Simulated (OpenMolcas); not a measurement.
**Au⁶⁺ among point charges: CASSCF and CASPT2 levels and susceptibility**

Aim: the splitting of the states of Au⁶⁺ in the field of 6 point charges, its lowest levels with spin-orbit coupling and its magnetic susceptibility.

Method: state-averaged CASSCF and CASPT2, spin-orbit coupling by RASSI with atomic mean-field integrals. Code: OpenMolcas 26.06.

## (1) The atom as given

* Species: Au⁶⁺ (gold, Z = 79, 73 electrons)
* Basis: ANO-RCC-VDZP [7s6p4d2f], 59 functions
* Scalar Hamiltonian: DKH2, point nucleus
* Inactive shells: 1s 2s 2p 3s 3p 3d 4s 4p 4d 4f 5s 5p
* Active space: 5 electrons in 5 orbitals (5d)
* Some configurations of this space: 5d5
* Orbitals: optimised for each spin and parity, averaged over all roots

The outer shells:

5d5
```
5d [↑ ][↑ ][↑ ][↑ ][↑ ]
```

The ion sits among 6 point charges of -1.7 e arranged as an octahedron (Oh), 1.92 Å from the ion.

Each step is its own input file, run in one work folder so that later steps find the files of earlier ones. Labels, J, g values, rates, χT and fits are worked out afterwards by a script from the matrices that RASSI stores. The input lists half of the charges; inversion (Group=XYZ) makes the rest.

## (2) GATEWAY and SEWARD: basis and integrals

File a.inp:

```
&GATEWAY
Coord
1

Au 0.0 0.0 0.0
Basis=ANO-RCC-VDZP
Group=XYZ
NoMove
AngMom=0.0 0.0 0.0
AMFI
XField
3 Angstrom 0
1.920000 0.000000 0.000000 -1.700000
0.000000 1.920000 0.000000 -1.700000
0.000000 0.000000 1.920000 -1.700000
&SEWARD
```

Started as:

```console
$ OMP_NUM_THREADS=1 MOLCAS_MEM=1689 MOLCAS_PROJECT=a pymolcas a.inp > a.log
```

The log of the run:

```text
Basis set label: AU.ANO-RCC...7S6P4D2F.

      Electronic valence basis set:
      ------------------
      Associated Effective Charge  79.000000 au
      Associated Actual Charge     79.000000 au
      Nuclear Model: Point charge

      Shell  nPrim  nBasis  Cartesian Spherical Contaminant
         s      24       7        X
         p      21       6        X
         d      15       4                 X
         f      11       2                 X
                  Relativistic Douglas-Kroll-Hess integrals:
                    - DKH order of Hamiltonian: 2
                    - DKH order of Properties : 0
                  Atomic mean-field integrals
```

## (3) CASSCF: sextets of even parity, 1 root

File a.inp:

```
&RASSCF
FileOrb=start.orb
Symmetry=1
Spin=6
nActEl=5 0 0
Inactive=15 19
Ras2=5 0
CIRoot=1 1 1
SDav=1
CIMx=300
Iter=120 100
PrWF=0.3
OrbListing=Nothing
MaxOrb=0
>>> COPY $Project.JobIph JOB001
```

start.orb holds the contracted functions of the basis, ordered by shell, or the orbitals of the step before.

The log of the run:

```text
Wave function specifications:
      -----------------------------

      Number of closed shell electrons          68
      Number of electrons in active shells       5
      Max number of holes in RAS1 space          0
      Max nr of electrons in RAS3 space          0
      Number of inactive orbitals               34
      Number of active orbitals                  5
      Number of secondary orbitals              20
      Spin quantum number                      2.5
      State symmetry                             1
Orbital specifications:
      -----------------------

      Symmetry species                           1   2
                                                ag  au
      Frozen orbitals                            0   0
      Inactive orbitals                         15  19
      Active orbitals                            5   0
      RAS1 orbitals                              0   0
      RAS2 orbitals                              5   0
      RAS3 orbitals                              0   0
      Secondary orbitals                         7  13
      Deleted orbitals                           0   0
      Number of basis functions                 27  32
      Number of CSFs                             1
      Number of root(s) required                 1
      Iter CI   SX   CI       RASSCF       Energy    max ROT     max BLB   max BLB  Level Ln srch  Step   QN
          iter iter root      energy       change     param      element    value   shift minimum  type update
 Nr of preliminary CI iterations:   1
      Total energies have been shifted. Add               -19000.00 au
        1   1    6    1    -0.82936989    0.00E+00   2.38E-01*  20  27 1  6.75E-01*  0.00   0.00    SX    NO
        2   1    5    1    -1.78428061   -9.55E-01*  3.81E-02   11  27 2 -1.28E-01*  0.00   0.00    SX    NO
        3   1    4    1    -1.81220124   -2.79E-02*  1.19E-03    7  23 2  1.25E-02*  0.00   0.00    SX    NO
        4   1    4    1    -1.81228567   -8.44E-05*  2.43E-04   19  25 2  1.73E-03*  0.00   0.00    SX    NO
        5   1    4    1    -1.81228794   -2.27E-06*  9.11E-05   13  29 2  3.93E-04*  0.00   0.79    QN   YES
        6   1    3    1    -1.81228814   -2.04E-07*  1.55E-06   17  23 2  1.11E-05   0.00   1.01    QN   YES
        7   1    2    1    -1.81228814   -2.11E-10   1.52E-07   19  22 2 -1.10E-06   0.00   1.06    QN   YES
      Convergence after  7 iterations
        8   1    2    1    -1.81228814   -2.55E-11   1.52E-07   19  29 2  3.01E-08   0.00   1.06    QN   YES
      Natural orbitals and occupation numbers for root  1
      sym 1:   1.000000   1.000000   1.000000   1.000000   1.000000
::    RASSCF root number  1 Total energy: -19001.81228814
```

## (4) CASSCF: quartets of even parity, 24 roots

File a.inp:

```
&RASSCF
FileOrb=start.orb
Symmetry=1
Spin=4
nActEl=5 0 0
Inactive=15 19
Ras2=5 0
CIRoot=24 24 1
SDav=24
CIMx=300
Iter=120 100
PrWF=0.3
OrbListing=Nothing
MaxOrb=0
>>> COPY $Project.JobIph JOB002
```

The log of the run, shortened:

```text
[...]
      Number of active orbitals                  5
[...]
      Spin quantum number                      1.5
[...]
      Active orbitals                            5   0
[...]
      Number of CSFs                            24
      Number of root(s) required                24
[...]
      Convergence after  7 iterations
[...]
      Natural orbitals and occupation numbers for root  1
      sym 1:   1.636754   1.209192   0.790550   1.017689   0.345815
      Natural orbitals and occupation numbers for root  2
      sym 1:   1.012198   1.799416   0.197939   1.049316   0.941131
      Natural orbitals and occupation numbers for root  3
      sym 1:   1.592874   0.741253   0.394954   1.008671   1.262247
::    RASSCF root number  1 Total energy: -19001.68136375
::    RASSCF root number  2 Total energy: -19001.68136375
::    RASSCF root number  3 Total energy: -19001.68136375
[...]
::    RASSCF root number 21 Total energy: -19001.56845194
::    RASSCF root number 22 Total energy: -19001.56122676
::    RASSCF root number 23 Total energy: -19001.56122676
::    RASSCF root number 24 Total energy: -19001.56122676
```

## (5) Reference wave functions, doublets of even parity, 75 roots

File a.inp:

```
&RASSCF
FileOrb=start.orb
Symmetry=1
Spin=2
nActEl=5 0 0
Inactive=15 19
Ras2=5 0
CIRoot=75 75 1
SDav=75
CIMx=300
Iter=120 100
PrWF=0.3
OrbListing=Nothing
MaxOrb=0
>>> COPY $Project.JobIph JOB003
```

The log of the run, shortened:

```text
[...]
      Number of active orbitals                  5
[...]
      Spin quantum number                      0.5
[...]
      Active orbitals                            5   0
[...]
      Number of CSFs                            75
      Number of root(s) required                75
[...]
      Convergence after  6 iterations
[...]
      Natural orbitals and occupation numbers for root  1
      sym 1:   1.785254   1.045742   0.238658   0.156267   1.774078
      Natural orbitals and occupation numbers for root  2
      sym 1:   1.810362   0.201132   0.176919   1.790023   1.021565
      Natural orbitals and occupation numbers for root  3
      sym 1:   1.807640   1.006577   0.177126   0.192503   1.816154
::    RASSCF root number  1 Total energy: -19001.62679594
::    RASSCF root number  2 Total energy: -19001.62679594
::    RASSCF root number  3 Total energy: -19001.62679594
[...]
::    RASSCF root number 27 Total energy: -19001.55682109
::    RASSCF root number 28 Total energy: -19001.55682109
::    RASSCF root number 29 Total energy: -19001.55629385
::    RASSCF root number 30 Total energy: -19001.55629385
```

## (6) State interaction with spin-orbit coupling

File a.inp:

```
&RASSI
NrOfJobIphs=3 1 24 75
1
1 2 3 4 5 6 7 8 9 10 11 12 13 14 15 16 17 18 19 20 21 22 23 24
1 2 3 4 5 6 7 8 9 10 11 12 13 14 15 16 17 18 19 20 21 22 23 24 25 26 27
28 29 30 31 32 33 34 35 36 37 38 39 40 41 42 43 44 45 46 47 48 49 50 51
52 53 54 55 56 57 58 59 60 61 62 63 64 65 66 67 68 69 70 71 72 73 74 75
IphNames
JOB001
JOB002
JOB003
EJob
SpinOrbit
DIPRint=1.0
SOCoupling=1000.0
Subsets=2
Property=9
'ANGMOM' 1 'ANGMOM' 2 'ANGMOM' 3 'MLTPL  1' 1 'MLTPL  1' 2 'MLTPL  1' 3
'AMFI' 1 'AMFI' 2 'AMFI' 3
SOProperty=3
'ANGMOM' 1 'ANGMOM' 2 'ANGMOM' 3
```

The log of the run, shortened:

```text
SPIN-FREE ENERGIES:
  (Shifted by EMIN (a.u.) =     -19001.8122881445)
 SF State       Relative EMIN(au)   Rel lowest level(eV)    D:o, cm**(-1)      L_eff
     1             0.0000000000        0.0000000000              0.0000         0.0
     2             0.1309243968        3.5626343317          28734.5837         3.4
     3             0.1309243968        3.5626343317          28734.5837         3.4
     4             0.1309243968        3.5626343317          28734.5837         3.4
     5             0.1425404456        3.8787231203          31284.0117         4.0
     6             0.1425404456        3.8787231203          31284.0117         4.0
     7             0.1425404456        3.8787231203          31284.0117         4.0
     8             0.1461652038        3.9773578154          32079.5542         4.0
     9             0.1461652038        3.9773578154          32079.5542         4.0
    10             0.1463787715        3.9831692892          32126.4269         4.0
[...]
Eigenvalues of complex Hamiltonian:
   -----------------------------------
  (Shifted by EMIN (a.u.) =     -19001.8122881445)
 SO State       Relative EMIN(au)   Rel lowest level(eV)    D:o, cm**(-1)     J-value
     1            -0.0357667648        0.0000000000              0.0000         2.0
     2            -0.0357667648        0.0000000000              0.0000         2.0
     3            -0.0345910949        0.0319916090            258.0297         1.8
     4            -0.0345910949        0.0319916091            258.0297         2.2
     5            -0.0345910949        0.0319916091            258.0297         2.2
     6            -0.0345910949        0.0319916090            258.0297         1.7
     7             0.0502637495        2.3410095536          18881.5154         2.1
     8             0.0502637495        2.3410095536          18881.5154         2.1
     9             0.0677761373        2.8175459038          22725.0403         1.9
    10             0.0677761374        2.8175459044          22725.0403         2.2
    11             0.0677761374        2.8175459044          22725.0403         2.2
[...]
```

These steps: 22 s of run time, 1 thread, shared host.

Spin-free states, with their symmetry labels:

| state | degeneracy | E (cm-1) | free-ion L (%) |
| --- | --- | --- | --- |
| 6A1 | 1 | 0 | S (100) |
| 4T1 | 3 | 28735 | G (74) |
| 4T2 | 3 | 31284 | G (95) |
| 4E | 2 | 32080 | G (100) |
| 4A1 | 1 | 32126 | G (100) |
| 4T2 | 3 | 38117 | D (92) |
| 4E | 2 | 39381 | D (100) |
| 4T1 | 3 | 40647 | P (74) |
| 2T2 | 3 | 40711 | I (58) |
| 2A2 | 1 | 43305 | I (78) |
| 2T1 | 3 | 43617 | I (82) |
| 2T2 | 3 | 44381 | I (82) |
| 2E | 2 | 45225 | I (92) |
| 2A1 | 1 | 46117 | I (100) |
| 2T2 | 3 | 49230 | D (44) |
| 2E | 2 | 50502 | D (72) |
| 2T1 | 3 | 52078 | F (60) |
| 4T1 | 3 | 53310 | F (98) |
| 4A2 | 1 | 53516 | F (100) |
| 2T2 | 3 | 54141 | G (40) |
| 4T2 | 3 | 55102 | F (90) |
| 2A2 | 1 | 55478 | F (79) |
| 2T1 | 3 | 56069 | H (72) |
| 2E | 2 | 56184 | G (68) |

With spin-orbit coupling:

```json
{"E (cm-1)": "0.0", "Degeneracy": "2", "Label": "Γ7", "2S+1": "6", "g": "3.14 3.14 3.14"}
{"E (cm-1)": "258.0", "Degeneracy": "4", "Label": "Γ8", "2S+1": "6", "g": ""}
{"E (cm-1)": "18882", "Degeneracy": "2", "Label": "Γ7", "2S+1": "4", "g": "1.98 1.98 1.98"}
{"E (cm-1)": "22725", "Degeneracy": "4", "Label": "Γ8", "2S+1": "4", "g": ""}
{"E (cm-1)": "29372", "Degeneracy": "4", "Label": "Γ8", "2S+1": "4", "g": ""}
{"E (cm-1)": "29767", "Degeneracy": "2", "Label": "Γ7", "2S+1": "4", "g": "2.96 2.96 2.96"}
{"E (cm-1)": "30287", "Degeneracy": "4", "Label": "Γ8", "2S+1": "4", "g": ""}
{"E (cm-1)": "30434", "Degeneracy": "2", "Label": "Γ6", "2S+1": "4", "g": "1.55 1.55 1.55"}
{"E (cm-1)": "32176", "Degeneracy": "4", "Label": "Γ8", "2S+1": "4", "g": ""}
{"E (cm-1)": "32294", "Degeneracy": "2", "Label": "Γ7", "2S+1": "4", "g": "3.66 3.66 3.66"}
{"E (cm-1)": "33121", "Degeneracy": "2", "Label": "Γ6", "2S+1": "4", "g": "3.58 3.58 3.58"}
{"E (cm-1)": "33361", "Degeneracy": "4", "Label": "Γ8", "2S+1": "4", "g": ""}
{"E (cm-1)": "34112", "Degeneracy": "2", "Label": "Γ6", "2S+1": "4", "g": "2.05 2.05 2.05"}
{"E (cm-1)": "34519", "Degeneracy": "4", "Label": "Γ8", "2S+1": "4", "g": ""}
{"E (cm-1)": "34845", "Degeneracy": "4", "Label": "Γ8", "2S+1": "4", "g": ""}
{"E (cm-1)": "35428", "Degeneracy": "4", "Label": "Γ8", "2S+1": "4", "g": ""}
{"E (cm-1)": "36739", "Degeneracy": "2", "Label": "Γ7", "2S+1": "4", "g": "1.97 1.97 1.97"}
{"E (cm-1)": "39994", "Degeneracy": "2", "Label": "Γ6", "2S+1": "4", "g": "1.08 1.08 1.08"}
{"E (cm-1)": "40957", "Degeneracy": "2", "Label": "Γ6", "2S+1": "4", "g": "2.01 2.01 2.01"}
{"E (cm-1)": "42329", "Degeneracy": "4", "Label": "Γ8", "2S+1": "4", "g": ""}
{"E (cm-1)": "44019", "Degeneracy": "2", "Label": "Γ7", "2S+1": "4", "g": "0.19 0.19 0.19"}
{"E (cm-1)": "45275", "Degeneracy": "2", "Label": "Γ7", "2S+1": "4", "g": "1.15 1.15 1.15"}
{"E (cm-1)": "45440", "Degeneracy": "4", "Label": "Γ8", "2S+1": "4", "g": ""}
{"E (cm-1)": "46504", "Degeneracy": "4", "Label": "Γ8", "2S+1": "2", "g": ""}
```

The table of states holds 24 of 43 computed; the rest, higher up, is left out. Principal g values are given for doublets only; a zero marks a field direction without first-order Zeeman splitting.

Powder χT (cm³ K/mol): 0.96 at 2 K, 1.01 at 5 K, 1.09 at 10 K, 1.25 at 20 K, 1.73 at 50 K, 2.49 at 100 K, 3.03 at 150 K, 3.35 at 200 K, 3.54 at 250 K, 3.65 at 300 K.

A ligand-field fit to the states below 45000 cm-1 gives 10Dq = 5854 cm-1, B = 1034 cm-1 and C = 4337 cm-1 (C/B = 4.19), with a deviation of 44 cm-1.

Orbitals of the lowest block (energies include the constant potential of the surroundings):

| shell | space | energy (hartree) | mean occupation | ⟨r²⟩ (bohr²) |
| --- | --- | --- | --- | --- |
| 1s | inactive | -2976.4510 | 2.000 | 0.000362 |
| 2s | inactive | -531.5717 | 2.000 | 0.00591 |
| 2p | inactive | -462.0858 | 6.000 | 0.00497 |
| 3s | inactive | -128.3557 | 2.000 | 0.0385 |
| 3p | inactive | -107.7260 | 6.000 | 0.0394 |
| 3d | inactive | -84.5125 | 10.000 | 0.0329 |
| 4s | inactive | -29.5653 | 2.000 | 0.187 |
| 4p | inactive | -22.6414 | 6.000 | 0.212 |
| 4d | inactive | -13.9214 | 10.000 | 0.242 |
| 4f | inactive | -4.2603 | 14.000 | 0.293 |
| 5s | inactive | -5.0415 | 2.000 | 0.974 |
| 5p | inactive | -3.0208 | 6.000 | 1.22 |
| 5d | RAS2 |  | 5.000 | 1.90 |

(Continued in part 2 of 2.)

Run times: of two timed runs behind this, the shorter took 6.6 s of wall time and the longer 22 s, on one thread (processor not recorded).
